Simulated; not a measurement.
# AlGaH2 (triplet): PBE, r2SCAN, PBE0, B3LYP, wB97M-V, B2PLYP over vertical spin and charge gaps, cc-pVDZ

How well do these functionals follow the top wave-function level for AlGaH2 (triplet) over vertical spin and charge gaps?

Computed with an electronic-structure code, Gaussian basis. Level: cc-pVDZ, all electrons in the functionals, frozen cores in the correlation of double hybrids and RPA.

The runs, in order: PBE, r2SCAN, PBE0, B3LYP, wB97M-V, B2PLYP, at charge 0, triplet; charge 0, singlet; charge 0, quintet; charge 1, doublet; charge 1, quartet.

15 further runs of the same task are left out: 8 for a known fault of the program, 1 that didn't finish, 6 set aside as unsound or not needed.

**1. The geometry**

The geometry is a PBE0/def2-TZVP stationary point (not a proven minimum). No spin-orbit coupling is included. The filled d shell of Ga may be among the frozen orbitals whatever the setting's name suggests; the logs give the count.

4 atoms, charge 0, spin multiplicity 3.

Atoms are counted from 1 here; the program's logs count them from 0.

Bond lengths: Al1–Ga2 2.484 Å, Ga2–H3 1.566 Å, Ga2–H4 1.566 Å. Angles: Al1–Ga2–H3 116.1°, Al1–Ga2–H4 116.1°, H3–Ga2–H4 127.9°.

No dispersion term is added; wB97M-V holds VV10 nonlocal correlation. B3LYP takes the VWN-RPA correlation.

The geometry shown and the zero of energy belong to the point charge 0, triplet. The yardstick, UCCSDTQ, and other wave-function levels (R restricted, U unrestricted, valence and pair active spaces) come from earlier runs.

**2. PBE, charge 0, triplet**

Input file in.yaml:

```yaml
crystal:
  periodic: [false, false, false]
  atoms:
    - {symbol: Al, position_ang: [0.000000, 0.000000, 1.818997]}
    - {symbol: Ga, position_ang: [0.000000, 0.000000, -0.664806]}
    - {symbol: H, position_ang: [0.000000, 1.407254, -1.352806]}
    - {symbol: H, position_ang: [0.000000, -1.407254, -1.352806]}
basis:
  gaussian: {orbitals: cc-pVDZ}
magnetization: {spin_polarized: true, initial_magnetization: 2}
hamiltonian: {xc: {name: PBE}}
output: {orbitals: {seedname: orbitals}}
```

Command:

```console
dft run in.yaml --threads 1 --pin off --events-out ev --progress --plain --max-ram 4096MiB --backend cpu
```

The program printed (excerpt; [...] marks lines left out):

```text
Functional definition: PBE
  name "PBE"
  cite "Perdew, Burke & Ernzerhof, Phys. Rev. Lett. 77, 3865 (1996) doi:10.1103/PhysRevLett.77.3865"
  parent pbe
[...]
590 factors; integrals over basis functions are off by at most 7.6e-4 eV
[...]
mean field -58992.56267877 eV, -2167.9366918496 hartree, gradient 6.0e-5 eV, S^2 2.002870; 4 other end points of the search recorded, 0 dependent functions left out
reference -58992.56271640 eV, -2167.9366932327 hartree; 24, 22 occupied and 31, 33 virtual orbitals, 590 factors
Total energy: -58992.56271640 eV, -2167.9366932327 hartree
```

Run time: 2.4 s. Hardware: 1 thread of AMD EPYC 7R13, shared host; peak memory 0.28 GiB.

From the report: ⟨S²⟩ of the determinant 2.003 (pure triplet: 2.00).

**3. PBE, charge 0, singlet**

Changes to in.yaml since step 2:

```diff
@@ -9,3 +9,3 @@
   gaussian: {orbitals: cc-pVDZ}
-magnetization: {spin_polarized: true, initial_magnetization: 2}
+magnetization: {spin_polarized: true, initial_magnetization: 0}
 hamiltonian: {xc: {name: PBE}}
```

Launched as before.

The program printed (excerpt; [...] marks lines left out):

```text
Functional definition: PBE
  name "PBE"
  cite "Perdew, Burke & Ernzerhof, Phys. Rev. Lett. 77, 3865 (1996) doi:10.1103/PhysRevLett.77.3865"
  parent pbe
[...]
590 factors; integrals over basis functions are off by at most 7.6e-4 eV
[...]
mean field -58992.68089059 eV, -2167.9410360539 hartree, gradient 7.5e-6 eV, S^2 0.595238; 14 other end points of the search recorded, 0 dependent functions left out
reference -58992.68092745 eV, -2167.9410374086 hartree; 23, 23 occupied and 32, 32 virtual orbitals, 590 factors
Total energy: -58992.68092745 eV, -2167.9410374086 hartree
```

It took 6.5 s on 1 thread of AMD EPYC 7R13, shared host; peak memory 0.28 GiB.

From the report: ⟨S²⟩ of the determinant 0.595 (pure singlet: 0.00). The determinant is far from a pure spin state, so its energy mixes those of several spin states (harmless only where they are near-degenerate, as at dissociation).

From charge 0, triplet: -2.7 kcal/mol.

**4. PBE, charge 0, quintet**

Changes to in.yaml since step 3:

```diff
@@ -9,3 +9,3 @@
   gaussian: {orbitals: cc-pVDZ}
-magnetization: {spin_polarized: true, initial_magnetization: 0}
+magnetization: {spin_polarized: true, initial_magnetization: 4}
 hamiltonian: {xc: {name: PBE}}
```

Launched as before.

The program printed (excerpt; [...] marks lines left out):

```text
Functional definition: PBE
  name "PBE"
  cite "Perdew, Burke & Ernzerhof, Phys. Rev. Lett. 77, 3865 (1996) doi:10.1103/PhysRevLett.77.3865"
  parent pbe
[...]
590 factors; integrals over basis functions are off by at most 7.6e-4 eV
[...]
mean field -58988.72357049 eV, -2167.7956072226 hartree, gradient 6.1e-6 eV, S^2 6.001068; 10 other end points of the search recorded, 0 dependent functions left out
reference -58988.72360827 eV, -2167.7956086109 hartree; 25, 21 occupied and 30, 34 virtual orbitals, 590 factors
Total energy: -58988.72360827 eV, -2167.7956086109 hartree
```

It took 5 s on 1 thread of AMD EPYC 7R13, shared host; peak memory 0.28 GiB.

From the report: ⟨S²⟩ of the determinant 6.001 (pure quintet: 6.00).

From charge 0, triplet: +88.5 kcal/mol.

**5. PBE, charge 1, doublet**

Changes to in.yaml since step 4:

```diff
@@ -9,3 +9,4 @@
   gaussian: {orbitals: cc-pVDZ}
-magnetization: {spin_polarized: true, initial_magnetization: 4}
+total_charge: 1
+magnetization: {spin_polarized: true, initial_magnetization: 1}
 hamiltonian: {xc: {name: PBE}}
```

Same command.

The program printed (excerpt; [...] marks lines left out):

```text
Functional definition: PBE
  name "PBE"
  cite "Perdew, Burke & Ernzerhof, Phys. Rev. Lett. 77, 3865 (1996) doi:10.1103/PhysRevLett.77.3865"
  parent pbe
[...]
590 factors; integrals over basis functions are off by at most 7.6e-4 eV
[...]
mean field -58985.82234090 eV, -2167.6889890017 hartree, gradient 2.1e-5 eV, S^2 0.753542; 3 other end points of the search recorded, 0 dependent functions left out
reference -58985.82238143 eV, -2167.6889904913 hartree; 23, 22 occupied and 32, 33 virtual orbitals, 590 factors
Total energy: -58985.82238143 eV, -2167.6889904913 hartree
```

Run time: 2.1 s. Hardware: 1 thread of AMD EPYC 7R13, shared host; peak memory 0.28 GiB.

From the report: ⟨S²⟩ of the determinant 0.754 (pure doublet: 0.75).

From charge 0, triplet: +155.4 kcal/mol.

**6. PBE, charge 1, quartet**

Changes to in.yaml since step 5:

```diff
@@ -10,3 +10,3 @@
 total_charge: 1
-magnetization: {spin_polarized: true, initial_magnetization: 1}
+magnetization: {spin_polarized: true, initial_magnetization: 3}
 hamiltonian: {xc: {name: PBE}}
```

The command is unchanged.

The program printed (excerpt; [...] marks lines left out):

```text
Functional definition: PBE
  name "PBE"
  cite "Perdew, Burke & Ernzerhof, Phys. Rev. Lett. 77, 3865 (1996) doi:10.1103/PhysRevLett.77.3865"
  parent pbe
[...]
590 factors; integrals over basis functions are off by at most 7.6e-4 eV
[...]
mean field -58982.17659432 eV, -2167.5550102860 hartree, gradient 5.2e-6 eV, S^2 3.755864; 15 other end points of the search recorded, 0 dependent functions left out
reference -58982.17663617 eV, -2167.5550118239 hartree; 24, 21 occupied and 31, 34 virtual orbitals, 590 factors
Total energy: -58982.17663617 eV, -2167.5550118239 hartree
```

It took 8.5 s on 1 thread of AMD EPYC 7R13, shared host; peak memory 0.28 GiB.

From the report: ⟨S²⟩ of the determinant 3.756 (pure quartet: 3.75).

From charge 0, triplet: +239.5 kcal/mol.

**7. r2SCAN, charge 0, triplet**

Changes to in.yaml since step 6:

```diff
@@ -9,5 +9,3 @@
   gaussian: {orbitals: cc-pVDZ}
-total_charge: 1
-magnetization: {spin_polarized: true, initial_magnetization: 3}
-hamiltonian: {xc: {name: PBE}}
-output: {orbitals: {seedname: orbitals}}
+magnetization: {spin_polarized: true, initial_magnetization: 2}
+hamiltonian: {xc: {name: r2SCAN}}
```

Same command.

The program printed (excerpt; [...] marks lines left out):

```text
Functional definition: r2SCAN
  name "r2SCAN"
  cite "Furness, Kaplan, Ning, Perdew & Sun, J. Phys. Chem. Lett. 11, 8208 (2020) doi:10.1021/acs.jpclett.0c02405"
  cite "Furness, Kaplan, Ning, Perdew & Sun, J. Phys. Chem. Lett. 11, 9248 (2020) doi:10.1021/acs.jpclett.0c03077"
  parent r2scan
[...]
590 factors; integrals over basis functions are off by at most 7.6e-4 eV
[...]
mean field -59003.20517638 eV, -2168.3277964230 hartree, gradient 7.4e-6 eV, S^2 2.008146; 4 other end points of the search recorded, 0 dependent functions left out
reference -59003.20519135 eV, -2168.3277969732 hartree; 24, 22 occupied and 31, 33 virtual orbitals, 590 factors
Total energy: -59003.20519135 eV, -2168.3277969732 hartree
```

Wall time 6 s (1 thread of AMD EPYC 7R13, shared host); peak memory 0.28 GiB.

From the report: ⟨S²⟩ of the determinant 2.008 (pure triplet: 2.00).

**8. r2SCAN, charge 0, singlet**

Changes to in.yaml since step 7:

```diff
@@ -9,3 +9,3 @@
   gaussian: {orbitals: cc-pVDZ}
-magnetization: {spin_polarized: true, initial_magnetization: 2}
+magnetization: {spin_polarized: true, initial_magnetization: 0}
 hamiltonian: {xc: {name: r2SCAN}}
```

Same command.

The program printed (excerpt; [...] marks lines left out):

```text
Functional definition: r2SCAN
  name "r2SCAN"
  cite "Furness, Kaplan, Ning, Perdew & Sun, J. Phys. Chem. Lett. 11, 8208 (2020) doi:10.1021/acs.jpclett.0c02405"
  cite "Furness, Kaplan, Ning, Perdew & Sun, J. Phys. Chem. Lett. 11, 9248 (2020) doi:10.1021/acs.jpclett.0c03077"
  parent r2scan
[...]
590 factors; integrals over basis functions are off by at most 7.6e-4 eV
[...]
mean field -59003.29580985 eV, -2168.3311271415 hartree, gradient 1.8e-5 eV, S^2 0.756246; 16 other end points of the search recorded, 0 dependent functions left out
reference -59003.29582499 eV, -2168.3311276981 hartree; 23, 23 occupied and 32, 32 virtual orbitals, 590 factors
Total energy: -59003.29582499 eV, -2168.3311276981 hartree
```

It took 19 s on 1 thread of AMD EPYC 7R13, shared host; peak memory 0.28 GiB.

From the report: ⟨S²⟩ of the determinant 0.756 (pure singlet: 0.00). The determinant is far from a pure spin state, so its energy mixes those of several spin states (harmless only where they are near-degenerate, as at dissociation).

From charge 0, triplet: -2.1 kcal/mol.

**9. r2SCAN, charge 0, quintet**

Changes to in.yaml since step 8:

```diff
@@ -9,3 +9,4 @@
   gaussian: {orbitals: cc-pVDZ}
-magnetization: {spin_polarized: true, initial_magnetization: 0}
+magnetization: {spin_polarized: true, initial_magnetization: 4}
 hamiltonian: {xc: {name: r2SCAN}}
+output: {forces: true}
```

The command is unchanged.

The program printed:

```text
Functional definition: r2SCAN
  name "r2SCAN"
  cite "Furness, Kaplan, Ning, Perdew & Sun, J. Phys. Chem. Lett. 11, 8208 (2020) doi:10.1021/acs.jpclett.0c02405"
  cite "Furness, Kaplan, Ning, Perdew & Sun, J. Phys. Chem. Lett. 11, 9248 (2020) doi:10.1021/acs.jpclett.0c03077"
  parent r2scan
  parameter k0 = 0.174
  parameter k1 = 0.065
  parameter a1 = 4.9479
  exchange = r2scan_x(k0 = k0, k1 = k1, a1 = a1)
  correlation = r2scan_c
590 factors; integrals over basis functions are off by at most 7.6e-4 eV
mean field evaluation 1: about -58998.7526 eV, gradient 8.8e0 eV
mean field evaluation 2: about -58992.5409 eV, gradient 1.9e1 eV
mean field evaluation 4: about -58999.6512 eV, gradient 1.8e0 eV
mean field evaluation 8: about -58999.7043 eV, gradient 4.0e-2 eV
mean field evaluation 16: about -58999.7043 eV, gradient 2.1e-5 eV
mean field evaluation 32: about -58998.4330 eV, gradient 8.2e-2 eV
mean field -58999.70429608 eV, -2168.1991414450 hartree, gradient 1.4e-5 eV, S^2 6.002983; 3 other end points of the search recorded, 0 dependent functions left out
the calculation of the forces begins
reference -58999.70431115 eV, -2168.1991419988 hartree; 25, 21 occupied and 30, 34 virtual orbitals, 590 factors
Total energy: -58999.70431115 eV, -2168.1991419988 hartree
Atom 0 at     0.000000     0.000000     1.818997 Å, force    -0.000000     0.000000     0.466865 eV/Å
Atom 1 at     0.000000     0.000000    -0.664806 Å, force    -0.000000     0.000000    -0.737320 eV/Å
Atom 2 at     0.000000     1.407254    -1.352806 Å, force     0.000000     0.185295     0.135228 eV/Å
Atom 3 at     0.000000    -1.407254    -1.352806 Å, force     0.000000    -0.185295     0.135228 eV/Å
Dipole moment:    -0.000000     0.000000    -0.110468 e Å
```

It took 7 s on 1 thread of AMD EPYC 7R13, shared host; peak memory 0.28 GiB.

From the report: ⟨S²⟩ of the determinant 6.003 (pure quintet: 6.00).

From charge 0, triplet: +80.7 kcal/mol.

**10. r2SCAN, charge 1, doublet**

Changes to in.yaml since step 9:

```diff
@@ -9,3 +9,4 @@
   gaussian: {orbitals: cc-pVDZ}
-magnetization: {spin_polarized: true, initial_magnetization: 4}
+total_charge: 1
+magnetization: {spin_polarized: true, initial_magnetization: 1}
 hamiltonian: {xc: {name: r2SCAN}}
```

Launched as before.

The program printed:

```text
Functional definition: r2SCAN
  name "r2SCAN"
  cite "Furness, Kaplan, Ning, Perdew & Sun, J. Phys. Chem. Lett. 11, 8208 (2020) doi:10.1021/acs.jpclett.0c02405"
  cite "Furness, Kaplan, Ning, Perdew & Sun, J. Phys. Chem. Lett. 11, 9248 (2020) doi:10.1021/acs.jpclett.0c03077"
  parent r2scan
  parameter k0 = 0.174
  parameter k1 = 0.065
  parameter a1 = 4.9479
  exchange = r2scan_x(k0 = k0, k1 = k1, a1 = a1)
  correlation = r2scan_c
590 factors; integrals over basis functions are off by at most 7.6e-4 eV
mean field evaluation 1: about -58994.4556 eV, gradient 1.1e1 eV
mean field evaluation 2: about -58992.1412 eV, gradient 1.8e1 eV
mean field evaluation 4: about -58996.3662 eV, gradient 6.1e-1 eV
mean field evaluation 8: about -58996.3667 eV, gradient 1.3e-2 eV
mean field evaluation 16: about -58996.3667 eV, gradient 5.1e-6 eV
mean field -58996.36667308 eV, -2168.0764860622 hartree, gradient 4.7e-6 eV, S^2 0.760183; 0 other end points of the search recorded, 0 dependent functions left out
the calculation of the forces begins
reference -58996.36668879 eV, -2168.0764866394 hartree; 23, 22 occupied and 32, 33 virtual orbitals, 590 factors
Total energy: -58996.36668879 eV, -2168.0764866394 hartree
Atom 0 at     0.000000     0.000000     1.818997 Å, force    -0.000000     0.000000     1.333504 eV/Å
Atom 1 at     0.000000     0.000000    -0.664806 Å, force     0.000000     0.000000    -1.725656 eV/Å
Atom 2 at     0.000000     1.407254    -1.352806 Å, force    -0.000000    -0.093355     0.196076 eV/Å
Atom 3 at     0.000000    -1.407254    -1.352806 Å, force    -0.000000     0.093355     0.196076 eV/Å
Dipole moment:    -0.000000     0.000000     0.994217 e Å
```

Wall time 3.4 s (1 thread of AMD EPYC 7R13, shared host); peak memory 0.28 GiB.

From the report: ⟨S²⟩ of the determinant 0.760 (pure doublet: 0.75).

From charge 0, triplet: +157.7 kcal/mol.

**11. r2SCAN, charge 1, quartet**

Changes to in.yaml since step 10:

```diff
@@ -10,4 +10,3 @@
 total_charge: 1
-magnetization: {spin_polarized: true, initial_magnetization: 1}
+magnetization: {spin_polarized: true, initial_magnetization: 3}
 hamiltonian: {xc: {name: r2SCAN}}
-output: {forces: true}
```

Same command.

The program printed (excerpt; [...] marks lines left out):

```text
Functional definition: r2SCAN
  name "r2SCAN"
  cite "Furness, Kaplan, Ning, Perdew & Sun, J. Phys. Chem. Lett. 11, 8208 (2020) doi:10.1021/acs.jpclett.0c02405"
  cite "Furness, Kaplan, Ning, Perdew & Sun, J. Phys. Chem. Lett. 11, 9248 (2020) doi:10.1021/acs.jpclett.0c03077"
  parent r2scan
[...]
590 factors; integrals over basis functions are off by at most 7.6e-4 eV
[...]
mean field -58992.99731820 eV, -2167.9526645539 hartree, gradient 2.3e-5 eV, S^2 3.754178; 11 other end points of the search recorded, 0 dependent functions left out
reference -58992.99733426 eV, -2167.9526651443 hartree; 24, 21 occupied and 31, 34 virtual orbitals, 590 factors
Total energy: -58992.99733426 eV, -2167.9526651443 hartree
```

It took 16 s on 1 thread of AMD EPYC 7R13, shared host; peak memory 0.28 GiB.

From the report: ⟨S²⟩ of the determinant 3.754 (pure quartet: 3.75).

From charge 0, triplet: +235.4 kcal/mol.

**12. PBE0, charge 0, triplet**

Changes to in.yaml since step 11:

```diff
@@ -9,4 +9,4 @@
   gaussian: {orbitals: cc-pVDZ}
-total_charge: 1
-magnetization: {spin_polarized: true, initial_magnetization: 3}
-hamiltonian: {xc: {name: r2SCAN}}
+magnetization: {spin_polarized: true, initial_magnetization: 2}
+hamiltonian: {xc: {name: PBE0}}
+output: {orbitals: {seedname: orbitals}}
```

Same command.

The program printed (excerpt; [...] marks lines left out):

```text
Functional definition: PBE0
  name "PBE0"
  cite "Adamo & Barone, J. Chem. Phys. 110, 6158 (1999) doi:10.1063/1.478522"
  cite "Perdew, Burke & Ernzerhof, Phys. Rev. Lett. 77, 3865 (1996) doi:10.1103/PhysRevLett.77.3865"
  parent pbe
[...]
590 factors; integrals over basis functions are off by at most 7.6e-4 eV
[...]
mean field -58994.32748132 eV, -2168.0015471471 hartree, gradient 2.5e-5 eV, S^2 2.005074; 1 other end points of the search recorded, 0 dependent functions left out
reference -58994.32750949 eV, -2168.0015481822 hartree; 24, 22 occupied and 31, 33 virtual orbitals, 590 factors
Total energy: -58994.32750949 eV, -2168.0015481822 hartree
```

Wall time 2.3 s (1 thread of AMD EPYC 7R13, shared host); peak memory 0.28 GiB.

From the report: ⟨S²⟩ of the determinant 2.005 (pure triplet: 2.00).

**13. PBE0, charge 0, singlet**

Changes to in.yaml since step 12:

```diff
@@ -9,3 +9,3 @@
   gaussian: {orbitals: cc-pVDZ}
-magnetization: {spin_polarized: true, initial_magnetization: 2}
+magnetization: {spin_polarized: true, initial_magnetization: 0}
 hamiltonian: {xc: {name: PBE0}}
```

Same command.

The program printed (excerpt; [...] marks lines left out):

```text
Functional definition: PBE0
  name "PBE0"
  cite "Adamo & Barone, J. Chem. Phys. 110, 6158 (1999) doi:10.1063/1.478522"
  cite "Perdew, Burke & Ernzerhof, Phys. Rev. Lett. 77, 3865 (1996) doi:10.1103/PhysRevLett.77.3865"
  parent pbe
[...]
590 factors; integrals over basis functions are off by at most 7.6e-4 eV
[...]
mean field -58994.48926537 eV, -2168.0074926014 hartree, gradient 9.7e-6 eV, S^2 0.593818; 7 other end points of the search recorded, 0 dependent functions left out
reference -58994.48929305 eV, -2168.0074936184 hartree; 23, 23 occupied and 32, 32 virtual orbitals, 590 factors
Total energy: -58994.48929305 eV, -2168.0074936184 hartree
```

Run time: 6 s. Hardware: 1 thread of AMD EPYC 7R13, shared host; peak memory 0.28 GiB.

From the report: ⟨S²⟩ of the determinant 0.594 (pure singlet: 0.00). The determinant is far from a pure spin state, so its energy mixes those of several spin states (harmless only where they are near-degenerate, as at dissociation).

From charge 0, triplet: -3.7 kcal/mol.

**14. PBE0, charge 0, quintet**

Changes to in.yaml since step 13:

```diff
@@ -9,4 +9,4 @@
   gaussian: {orbitals: cc-pVDZ}
-magnetization: {spin_polarized: true, initial_magnetization: 0}
+magnetization: {spin_polarized: true, initial_magnetization: 4}
 hamiltonian: {xc: {name: PBE0}}
-output: {orbitals: {seedname: orbitals}}
+output: {forces: true, orbitals: {seedname: orbitals}}
```

The command is unchanged.

The program printed:

```text
Functional definition: PBE0
  name "PBE0"
  cite "Adamo & Barone, J. Chem. Phys. 110, 6158 (1999) doi:10.1063/1.478522"
  cite "Perdew, Burke & Ernzerhof, Phys. Rev. Lett. 77, 3865 (1996) doi:10.1103/PhysRevLett.77.3865"
  parent pbe
  parameter a = 0.25
  parameter kappa = 0.804
  parameter beta = 0.06672455060314922
  exchange = (1 - a)*pbe_x(kappa = kappa, mu = beta*pi^2/3) + a*exact_x
  correlation = pbe_c(beta = beta)
590 factors; integrals over basis functions are off by at most 7.6e-4 eV
mean field evaluation 1: about -58989.7151 eV, gradient 7.3e0 eV
mean field evaluation 2: about -58990.0336 eV, gradient 5.6e0 eV
mean field evaluation 4: about -58990.5076 eV, gradient 4.0e-1 eV
mean field evaluation 8: about -58990.5478 eV, gradient 6.4e-2 eV
mean field evaluation 16: about -58990.5479 eV, gradient 6.5e-5 eV
mean field -58990.54786971 eV, -2167.8626489823 hartree, gradient 6.5e-5 eV, S^2 6.001721; 1 other end points of the search recorded, 0 dependent functions left out
the calculation of the forces begins
reference -58990.54789798 eV, -2167.8626500214 hartree; 25, 21 occupied and 30, 34 virtual orbitals, 590 factors
Total energy: -58990.54789798 eV, -2167.8626500214 hartree
Atom 0 at     0.000000     0.000000     1.818997 Å, force    -0.000000     0.000000     0.509444 eV/Å
Atom 1 at     0.000000     0.000000    -0.664806 Å, force     0.000000    -0.000000    -0.715335 eV/Å
Atom 2 at     0.000000     1.407254    -1.352806 Å, force    -0.000000     0.258900     0.102946 eV/Å
Atom 3 at     0.000000    -1.407254    -1.352806 Å, force    -0.000000    -0.258900     0.102946 eV/Å
Dipole moment:    -0.000000     0.000000    -0.124023 e Å
```

Wall time 2.4 s (1 thread of AMD EPYC 7R13, shared host); peak memory 0.28 GiB.

From the report: ⟨S²⟩ of the determinant 6.002 (pure quintet: 6.00).

From charge 0, triplet: +87.2 kcal/mol.

The fields below are evaluated on a grid from the run's orbitals.

Frontier orbitals at PBE0/cc-pVDZ (alpha spin), with the share of their density that lies nearest to each atom:

```
orbital  energy (eV)                                     lies on
   HOMO        -4.72                                    Al1 87 %
   LUMO        -1.72  Al1 44 %; Ga2 32 %; H3, H4 about 12 % each
```

ELF in a plane through or near 4 of the atoms.

Ten even steps from '0' (0.00) to '9' (1.00):
```
0000000000000000000000000000
0000000000000000000000000000
0000000001111000000000000000
0000000047887100001233210000
0000000499999610013566642100
0000002799999830024688764200
0000003899999851136789886300
0000002699998532345567886410
0000000267632222431111576410
0000000012237752421784156410
0000000012237752421784156410
0000000267632222431111576410
0000002699998532345567886410
0000003899999851136789886300
0000002799999830024688764200
0000000499999610013566642100
0000000047887100001233210000
0000000001111000000000000000
0000000000000000000000000000
0000000000000000000000000000
```
The map spans 9.6 Å across and 8.0 Å up, centred on the molecule. Atoms in the plane (x, y in Å): Al1 (2.2, 0.0), Ga2 (-0.3, 0.0), H3 (-1.0, 1.4), H4 (-1.0, -1.4).

On the surface of density 0.002 e/bohr³ the electrostatic potential runs from -0.23 V near Al1 to 1.59 V near Ga2.

The spin density lies nearest to Al1 69 %; Ga2 20 %.

(Part 1 of 3 ends here.)
